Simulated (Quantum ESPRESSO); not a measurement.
Crystal: IrRu.

```
CELL_PARAMETERS angstrom
2.72491 0.00000 0.00000
-1.36246 2.35984 0.00000
0.00000 0.00000 4.33070
ATOMIC_POSITIONS crystal
Ir 0.00000 0.00000 0.50000
Ru 0.66667 0.33333 0.00000
```

The cell comes from a database or a generator and needn't be the stable form of this composition.

| Quantity | Value |
| --- | --- |
| Program | Quantum ESPRESSO 7.5 |
| Task | phonons |
| Functional | PBE |
| Potentials or basis | GBRV 1.5 PBE |
| Cutoff | 612 eV |
| Density cutoff | 4898 eV |
| k mesh | 9 × 9 × 5 |
| Occupations | cold, width 0.2 eV |
| Spin | no spin polarisation |
| Target pressure | 5 GPa |
| Mixing beta | 0.5 |
| Most SCF iterations | 120 |
| SCF threshold | 4e-10 Ry |

The cell and the atoms were relaxed first at 5 GPa, to 13.94 Å³/atom (a = 2.726 Å, b = 2.726 Å, c = 4.333 Å, α = 90.00°, β = 90.00°, γ = 120.00°), and the response was taken there.

Q: Which optical modes does the crystal have at the zone centre, and which show in infrared and Raman spectra?

A: The optical modes are E' + A''2. Infrared active: E' + A''2. Raman active: E'.

Optical modes at Γ, degenerate ones joined:
```csv
cm⁻¹,components,symmetry,active in
167,2,E',IR and Raman
226,1,A''2,IR
```

Caveat: the mesh is thin for the phonons of a metal; the cell is more than 3 GPa from zero pressure, which shifts response properties.

Cost: the PBE phonon run behind this took 5.5 min of wall time on one thread of Arm Neoverse V2. The host was shared with other jobs.
